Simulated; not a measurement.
# SnPt3 (100): surface energy and levels, part 3 of 4

This session takes SnPt3 and sets out to find the bulk's equilibrium cell, then compute energy, relaxation and work function or band edges of the (100) face.

DFT PBE, scalar-relativistic, plane waves, PAW. Earlier steps stand in the parts before.

### 8 The slab as cut, atoms at the bulk's places

The cell repeats along c, and a dipole correction in the vacuum removes the field between the copies.

input.yaml

```yaml
crystal:
  lattice:
    - [4.0605959499, 0.0, 0.0]
    - [0.0, 4.0605959499, 0.0]
    - [0.0, 0.0, 25.1514898747]
  atoms:
    - { symbol: Pt, position: [0.0, 0.5, 0.2981930708] }
    - { symbol: Pt, position: [0.5, 0.0, 0.2981930708] }
    - { symbol: Sn, position: [0.0, 0.0, 0.3789158425] }
    - { symbol: Pt, position: [0.5, 0.5, 0.3789158425] }
    - { symbol: Pt, position: [0.0, 0.5, 0.4596386142] }
    - { symbol: Pt, position: [0.5, 0.0, 0.4596386142] }
    - { symbol: Sn, position: [0.0, 0.0, 0.5403613858] }
    - { symbol: Pt, position: [0.5, 0.5, 0.5403613858] }
    - { symbol: Pt, position: [0.0, 0.5, 0.6210841575] }
    - { symbol: Pt, position: [0.5, 0.0, 0.6210841575] }
    - { symbol: Sn, position: [0.0, 0.0, 0.7018069292] }
    - { symbol: Pt, position: [0.5, 0.5, 0.7018069292] }
basis:
  ecutwfc: 420
kpoints:
  mp_grid: { grid: [9, 9, 1] }
hamiltonian:
  xc: pbe
scf:
  occupations: { method: gaussian, width: 0.1 }
output:
  forces: true
  eigenvalues: true
efield:
  axis: 3
  dipole_correction: true
  ramp_width: 0.04
```

Launch:

```
$ dft run input.yaml --threads 4 --pin off --max-ram 10240MiB --backend cpu --events-out ev --progress --plain --runs-dir out
```

The program printed:

```text
Warning: RAYON_NUM_THREADS=4 ignored (pool sized by the plan → 4); use --threads N
Engine: dft, x86_64-unknown-linux-gnu
Pseudopotentials: kind: paw
Pseudopotential: Pt, paw, valence charge 18, recommended cutoff 420 eV (normal), Pt.paw
Pseudopotential: Sn, paw, valence charge 14, recommended cutoff 420 eV (normal), Sn.paw
Functional definition: PBE
  parameter kappa = 0.804
  parameter beta = 0.06672455060314922
  exchange = pbe_x(kappa = kappa, mu = beta*pi^2/3)
  correlation = pbe_c(beta = beta)
Crystal: 12 atoms, lattice volume = 414.709 Å³
Basis set: ecut = 420 eV, 8133 PW (Γ), exchange–correlation on 60×60×360 points (8 copies of the dense FFT grid, shifted against one another)
Bands: 123, of which v1, the nominal top of the filled ones, is band 102 counted from 1 (101 counted from 0)
Symmetry: 8 space group operations
Space group: P4mm (ITA 99), of the structure as read, at distance tolerance 7.5e-5 Å
k-points: 15 of 81
Non-local potential: Pt, projectors of the file, l = 0: 3, l = 1: 2, l = 2: 2, l = 3: 1
Non-local potential: Sn, projectors of the file, l = 0: 2, l = 1: 2, l = 2: 2, l = 3: 2
PAW form: soft (Blöchl's): semilocal exchange-correlation on the pseudo side does not see the compensation charge
PAW one-centre angular grid: Pt, 590 points (default); XC on 64 Gauss nodes
PAW one-centre angular grid: Sn, 590 points (default); XC on 64 Gauss nodes
Initial density: superposition of atomic densities (neutral atoms: chi_scale 0, normalization atom), corrected by the library's trained network
Initial wavefunctions: pseudopotential atomic-orbital guess
Functional: x = pbe(κ = 0.804, μ = 0.2195149727645171), c = pbe(β = 0.06672455060314922)
SCF iter   1: F=—  HF=-130780.951068 eV  |F-HF|=—  |Δ(HF+E_count)|=         —  Δρ=1.05e-2  dr2=1.33e1  ethr=1.77e-3  p=0.022 e·Å  D=9.56e-3 V/Å  ΔV_dip=-0.24 eV  dr2_dipole=1.02e1  V_vac-E_F(+/−)=4.65/4.90 eV  ⟨swp⟩=7.7  Hψ=7951  notcnv=0  defer=64
efield: sawtooth ramp at fractional position 0.9800 (placed from the atoms, in the widest stretch of the axis that holds none; the zero of the levels goes with the place), width 0.0400; the density the first Hamiltonian is built on has a dipole p = 0.022 e·Å; the dipole correction subtracts the counter field D = 9.56e-3 V/Å, which shifts the + side's vacuum level by -0.24 eV against the − side's; the planar-averaged density in the ramp window peaks in size at 1.7e-5 e/Å³
preconditioner: auto → LDOS  [metal: Δε(μ)=0.041 eV  Ē_g=11.554 eV  σ=0.100 eV  W_gap=0.23  n_scr=114 (ndim 8)  ℏωp=20.9 eV  f_vac=0.464  D(μ)=7.19/eV (n_scr^D=42)  β→1.0]
SCF iter   2: F=—  HF=-130780.768703 eV  |F-HF|=—  |Δ(HF+E_count)|=   1.82e-1  Δρ=5.86e-3  dr2=1.94e0  ethr=1.77e-3  p=0.110 e·Å  D=4.78e-2 V/Å  ΔV_dip=-1.20 eV  dr2_dipole=1.54e0  V_vac-E_F(+/−)=4.53/5.73 eV  ⟨swp⟩=1.7  Hψ=2153  notcnv=0  defer=156
SCF iter   3: F=—  HF=-130780.735057 eV  |F-HF|=—  |Δ(HF+E_count)|=   3.36e-2  Δρ=1.10e-3  dr2=3.75e-2  ethr=9.50e-4  p=0.083 e·Å  D=3.62e-2 V/Å  ΔV_dip=-0.91 eV  dr2_dipole=2.00e-2  V_vac-E_F(+/−)=4.60/5.51 eV  ⟨swp⟩=2.0  Hψ=1694  notcnv=0  defer=188
SCF iter   4: F=—  HF=-130780.736578 eV  |F-HF|=—  |Δ(HF+E_count)|=   1.52e-3  Δρ=3.37e-4  dr2=4.34e-3  ethr=1.84e-5  p=0.086 e·Å  D=3.74e-2 V/Å  ΔV_dip=-0.94 eV  dr2_dipole=5.23e-5  V_vac-E_F(+/−)=4.61/5.55 eV  ⟨swp⟩=2.0  Hψ=2434  notcnv=0  defer=170
SCF iter   5: F=—  HF=-130780.736517 eV  |F-HF|=—  |Δ(HF+E_count)|=   6.15e-5  Δρ=2.21e-4  dr2=1.06e-3  ethr=2.13e-6  p=0.086 e·Å  D=3.73e-2 V/Å  ΔV_dip=-0.94 eV  dr2_dipole=7.98e-5  V_vac-E_F(+/−)=4.62/5.56 eV  ⟨swp⟩=2.0  Hψ=2320  notcnv=0  defer=170
SCF iter   6: F=—  HF=-130780.736522 eV  |F-HF|=—  |Δ(HF+E_count)|=   4.86e-6  Δρ=1.01e-4  dr2=2.78e-4  ethr=5.20e-7  p=0.085 e·Å  D=3.71e-2 V/Å  ΔV_dip=-0.93 eV  dr2_dipole=3.22e-5  V_vac-E_F(+/−)=4.63/5.57 eV  ⟨swp⟩=2.0  Hψ=2172  notcnv=0  defer=170
SCF iter   7: F=—  HF=-130780.736532 eV  |F-HF|=—  |Δ(HF+E_count)|=   1.00e-5  Δρ=4.53e-5  dr2=1.18e-4  ethr=1.36e-7  p=0.084 e·Å  D=3.68e-2 V/Å  ΔV_dip=-0.92 eV  dr2_dipole=6.60e-5  V_vac-E_F(+/−)=4.64/5.57 eV  ⟨swp⟩=2.0  Hψ=2328  notcnv=0  defer=170
SCF iter   8: F=—  HF=-130780.736537 eV  |F-HF|=—  |Δ(HF+E_count)|=   4.71e-6  Δρ=1.92e-5  dr2=6.69e-6  ethr=5.80e-8  p=0.084 e·Å  D=3.67e-2 V/Å  ΔV_dip=-0.92 eV  dr2_dipole=1.18e-7  V_vac-E_F(+/−)=4.64/5.57 eV  ⟨swp⟩=2.0  Hψ=1907  notcnv=0  defer=170
SCF iter   9: F=—  HF=-130780.737131 eV  |F-HF|=—  |Δ(HF+E_count)|=   5.95e-4  Δρ=1.02e-5  dr2=5.63e-6  ethr=3.28e-9  p=0.084 e·Å  D=3.65e-2 V/Å  ΔV_dip=-0.92 eV  dr2_dipole=2.46e-6  V_vac-E_F(+/−)=4.65/5.57 eV  ⟨swp⟩=2.3  Hψ=2593  notcnv=0  defer=149
SCF iter  10: F=—  HF=-130780.737131 eV  |F-HF|=—  |Δ(HF+E_count)|=   2.25e-7  Δρ=4.53e-6  dr2=4.40e-7  ethr=2.76e-9  p=0.084 e·Å  D=3.65e-2 V/Å  ΔV_dip=-0.92 eV  dr2_dipole=6.46e-9  V_vac-E_F(+/−)=4.65/5.57 eV  ⟨swp⟩=1.0  Hψ=1653  notcnv=0  defer=149
SCF iter  11: F=-130780.737132 eV  HF=-130780.737131 eV  |F-HF|=1.81e-7  |Δ(HF+E_count)|=   2.07e-7  Δρ=1.98e-6  dr2=4.17e-8  ethr=4.90e-11  p=0.084 e·Å  D=3.65e-2 V/Å  ΔV_dip=-0.92 eV  dr2_dipole=1.10e-8  V_vac-E_F(+/−)=4.65/5.57 eV  ⟨swp⟩=17.5  Hψ=10341  notcnv=0
SCF 1 converged in 11 iterations: F = -130780.737132 eV  dr2 = 4.17e-8
SCF converged after 11 iterations
Free energy (F): -130780.737132 eV
Harris-Foulkes:  -130780.737131 eV  (|F-HF|=1.81e-7)
Internal energy: -130780.682031 eV  (E = F + TS)
E sigma→0 (E₀):  -130780.709581 eV
Entropy (-TS):   -0.055101 eV (-4.592 meV/atom)
Fermi energy:    7.214889 eV
Dipole field:    D = 0.036380 V/Å  (p = 0.083376 e·Å, saw-weighted, corrected)
Work function:   Φ+ = 4.6494 eV   Φ− = 5.5644 eV
Levels:          The Fermi level and band energies are counted from a zero that moves with the ramp; work functions are not
--- Per-component energies (eV) ---
  E_band       = -4109.197559
  E_kinetic    = 6303.161191
  E_local      = -274952.896935  (includes V_loc(G=0)·N_el)
  E_nonlocal   = 1710.753032
  E_hartree    = 134759.758653
  E_xc         = -3496.953400
  E_vxc        = -3005.426141  (∫ρ·V_xc dr)
  E_paw        = -97509.935943  (= ΣΔE_a)
  E_vpaw       = -3684.731945  (= ΣTr[D̂ρ^β])
  E_aug_tail   = 0.001851  (compensation charges beyond the density's cutoff)
  E_efield     = 0.001517  (sawtooth field / dipole correction)
  E_vefield    = 0.446203  (∫n·V_field dr)
  E_ewald      = 102405.428003
  E_smearing   = -0.055101  (= −TS)
  E_closure    = -0.000000  (closes the sum)
  Σ components = -130780.737132   (vs F -130780.737132, Δ=0.00e0)
--- Forces (eV/Å), atoms counted from 1 ---
  atom   1  Pt     0.00000000     0.00000000     0.66622806
  atom   2  Pt     0.00000000     0.00000000     0.66622806
  atom   3  Sn    -0.00000000    -0.00000000    -1.00226404
  atom   4  Pt    -0.00000000     0.00000000    -0.22335616
  atom   5  Pt     0.00000000     0.00000000    -0.03063358
  atom   6  Pt    -0.00000000    -0.00000000    -0.03063358
  atom   7  Sn    -0.00000000    -0.00000000    -0.19748958
  atom   8  Pt     0.00000000     0.00000000     0.06857800
  atom   9  Pt     0.00000000    -0.00000000     0.04408506
  atom  10  Pt     0.00000000     0.00000000     0.04408506
  atom  11  Sn     0.00000000     0.00000000     0.60511598
  atom  12  Pt    -0.00000000     0.00000000    -0.60990437
  max |Σ_I F_I| component: 3.89e-5 eV/Å
--- Band table (eV; the first three rows and the last of 15) ---
  k-point 0: bands = ["-91.1090", "-91.0954", "-91.0269", "-90.9904", "-90.9775", "-90.8806", "-90.5898", "-90.1616", "-90.1484", "-45.4389", "-45.4389", "-45.4021", "-45.3445", "-45.3370", "-45.3370", "-45.3121", "-45.2852", "-45.2852", "-45.2414", "-45.2414", "-45.2363", "-45.1992", "-45.1573", "-45.1573", "-45.1193", "-45.1036", "-45.1036", "-44.9047", "-44.9047", "-44.7223", "-44.5208", "-44.5208", "-44.3621", "-44.3621", "-44.3054", "-44.2783", "-14.6450", "-14.6371", "-14.6345", "-14.6329", "-14.6329", "-14.3801", "-14.3756", "-14.3718", "-14.3517", "-14.3517", "-14.3462", "-14.3462", "-14.3417", "-14.3291", "-14.3236", "-3.9546", "-3.0982", "-2.1718", "0.0925", "0.7217", "1.2297", "1.5368", "2.0067", "2.0430", "2.0616", "2.0616", "2.1405", "2.1993", "2.2151", "2.2151", "2.7761", "2.8613", "3.0878", "3.2426", "3.2426", "3.5770", "4.1245", "4.1245", "4.2249", "4.3989", "4.3989", "4.4013", "4.7573", "4.8564", "4.9186", "4.9593", "4.9593", "5.1423", "5.5067", "5.5067", "5.5949", "5.7523", "5.8486", "6.0151", "6.1670", "6.2054", "6.3150", "6.3150", "6.4286", "6.8418", "6.8522", "6.8522", "7.1412", "7.2902", "7.3663", "7.3663", "7.4118", "7.6069", "8.1821", "8.8527", "8.8527", "9.3166", "10.0436", "10.3553", "10.3760", "10.3760", "11.5323", "12.5553", "13.0560", "13.1062", "13.1062", "13.1478", "13.1851", "13.5224", "14.0792", "14.3684", "14.3684"]
  k-point 1: bands = ["-91.1086", "-91.0958", "-91.0269", "-90.9900", "-90.9779", "-90.8806", "-90.5898", "-90.1612", "-90.1488", "-45.4350", "-45.4346", "-45.4013", "-45.3503", "-45.3351", "-45.3316", "-45.3121", "-45.2850", "-45.2831", "-45.2502", "-45.2434", "-45.2334", "-45.1997", "-45.1609", "-45.1593", "-45.1183", "-45.1044", "-45.1043", "-44.9048", "-44.9047", "-44.7221", "-44.5166", "-44.5164", "-44.3667", "-44.3666", "-44.3045", "-44.2791", "-14.6422", "-14.6359", "-14.6336", "-14.6328", "-14.6324", "-14.3785", "-14.3727", "-14.3706", "-14.3524", "-14.3516", "-14.3469", "-14.3461", "-14.3398", "-14.3278", "-14.3208", "-3.8244", "-2.9783", "-2.0744", "0.2021", "0.8069", "1.3051", "1.6092", "1.9850", "2.0150", "2.0616", "2.0725", "2.1339", "2.2310", "2.2481", "2.2869", "2.7319", "2.8504", "3.1304", "3.2194", "3.2275", "3.5528", "3.9550", "3.9667", "4.0634", "4.1904", "4.4656", "4.5665", "4.6745", "4.7111", "4.8898", "4.9166", "5.0263", "5.1394", "5.5543", "5.5604", "5.5853", "5.6494", "5.7624", "5.9245", "6.0074", "6.1184", "6.2285", "6.2429", "6.3382", "6.7024", "6.7537", "6.9101", "7.0188", "7.0759", "7.0775", "7.1358", "7.7261", "8.0624", "8.1303", "8.2250", "8.8336", "9.2211", "10.5366", "10.6162", "10.6512", "10.8419", "11.6530", "11.7248", "12.6543", "12.7520", "13.1685", "13.2449", "13.4328", "13.4702", "13.9653", "14.4347", "14.6675"]
  k-point 2: bands = ["-91.1074", "-91.0970", "-91.0268", "-90.9889", "-90.9790", "-90.8806", "-90.5898", "-90.1600", "-90.1499", "-45.4239", "-45.4225", "-45.3992", "-45.3599", "-45.3324", "-45.3259", "-45.3073", "-45.2838", "-45.2817", "-45.2651", "-45.2474", "-45.2305", "-45.2049", "-45.1717", "-45.1627", "-45.1161", "-45.1062", "-45.1060", "-44.9051", "-44.9047", "-44.7217", "-44.5047", "-44.5041", "-44.3796", "-44.3791", "-44.3020", "-44.2813", "-14.6371", "-14.6353", "-14.6328", "-14.6324", "-14.6254", "-14.3746", "-14.3674", "-14.3660", "-14.3541", "-14.3513", "-14.3486", "-14.3458", "-14.3344", "-14.3247", "-14.3136", "-3.4438", "-2.6310", "-1.7952", "0.5015", "0.9610", "1.4061", "1.5941", "1.8200", "2.0022", "2.0206", "2.1040", "2.1372", "2.3495", "2.4032", "2.4724", "2.6146", "2.9368", "3.1247", "3.2125", "3.2336", "3.4855", "3.7002", "3.7608", "3.8476", "4.1486", "4.2608", "4.3912", "4.4317", "4.7864", "4.8312", "4.9519", "4.9608", "5.1001", "5.2407", "5.4506", "5.4876", "5.5711", "5.5944", "5.7731", "5.8631", "5.9705", "5.9961", "6.0244", "6.0496", "6.3336", "6.5560", "6.6663", "6.6738", "6.8493", "6.8823", "7.1738", "7.3429", "7.9901", "8.2206", "8.9005", "8.9697", "9.6406", "10.0164", "10.1859", "10.7154", "11.2463", "11.8214", "11.9456", "12.4856", "12.8657", "13.1870", "13.4978", "13.6544", "14.0306", "14.2386", "14.4857", "14.7469"]
  k-point 14: bands = ["-91.1022", "-91.1018", "-91.0265", "-90.9843", "-90.9839", "-90.8808", "-90.5898", "-90.1552", "-90.1548", "-45.4770", "-45.4288", "-45.3935", "-45.3918", "-45.3473", "-45.3271", "-45.3093", "-45.3085", "-45.2956", "-45.2327", "-45.2326", "-45.2161", "-45.1957", "-45.1460", "-45.1273", "-45.1188", "-45.1093", "-45.1078", "-44.9054", "-44.9053", "-44.7204", "-44.5550", "-44.5043", "-44.3769", "-44.3338", "-44.2912", "-44.2904", "-14.6494", "-14.6398", "-14.6397", "-14.6146", "-14.5993", "-14.3841", "-14.3636", "-14.3579", "-14.3578", "-14.3527", "-14.3526", "-14.3402", "-14.3303", "-14.3223", "-14.2815", "-1.7751", "-1.3477", "-0.8701", "0.7950", "0.9350", "1.0722", "1.2581", "1.4765", "2.0155", "2.2815", "2.3175", "2.4744", "2.9239", "2.9619", "3.0021", "3.2614", "3.3495", "3.3837", "3.6795", "3.7144", "3.7374", "3.7881", "3.9086", "3.9263", "4.1263", "4.1664", "4.3015", "4.4011", "4.4743", "4.5954", "4.6375", "4.8215", "4.9598", "5.0215", "5.0325", "5.2205", "5.2485", "5.3650", "5.3975", "5.5050", "5.5435", "5.6551", "5.8036", "5.8146", "6.0500", "6.1020", "6.3945", "6.5971", "6.6661", "6.9479", "7.0510", "7.1731", "7.2397", "7.5223", "7.6500", "7.8149", "8.1000", "8.1900", "8.8654", "9.1209", "10.5263", "10.8110", "11.2361", "11.2835", "11.5320", "12.3069", "12.7349", "12.7691", "13.2132", "14.4012", "14.7173", "14.8379"]
```

Run time: 20 s. Hardware: 4 threads of Intel Xeon Platinum 8488C (Sapphire Rapids), shared host; peak memory 1.5 GiB.

This gives work function 4.65 eV (top face), 5.56 eV (bottom face); dipole along +c 0.083 e·Å per cell.

Plane-averaged electrostatic potential energy of an electron across the slab, counted from the Fermi level:

z (Å), V (eV) and a bar:
```
     1.68       5.56 ##############################
     2.24       5.56 ##############################
     2.52       5.56 ##############################
     3.07       5.56 ##############################
     3.35       5.56 ##############################
     3.91       5.56 ##############################
     4.47       5.55 ##############################
     4.75       5.54 ##############################
     5.31       5.44 ##############################
     5.59       5.29 ##############################
     6.15       4.22 ############################
     6.71      -1.86 #####################
     6.99      -9.60 ###########
     7.55     -18.08 
     7.82     -14.73 #####
     8.38      -2.58 ####################
     8.66      -3.25 ###################
     9.22     -10.33 ##########
     9.78     -10.66 ##########
    10.06      -8.45 #############
    10.62      -2.69 ####################
    10.90      -7.25 ##############
    11.46     -18.47 
    12.02     -12.49 #######
    12.30      -5.58 ################
    12.86      -5.55 ################
    13.13      -9.43 ###########
    13.69     -11.22 #########
    14.25      -6.75 ###############
    14.53      -3.06 ###################
    15.09     -10.72 ##########
    15.37     -16.87 ##
    15.93     -15.86 ###
    16.49      -3.40 ###################
    16.77      -3.46 ###################
    17.33     -10.25 ##########
    17.61     -10.98 #########
    18.16      -8.15 #############
    18.44      -3.30 ###################
    19.00       2.87 ###########################
    19.56       4.23 ############################
    19.84       4.45 #############################
    20.40       4.60 #############################
    20.68       4.63 #############################
    21.24       4.64 #############################
    21.80       4.65 #############################
    22.08       4.65 #############################
    22.64       4.65 #############################
    22.92       4.65 #############################
    23.47       4.65 #############################
```

(Continued in part 4 of 4.)
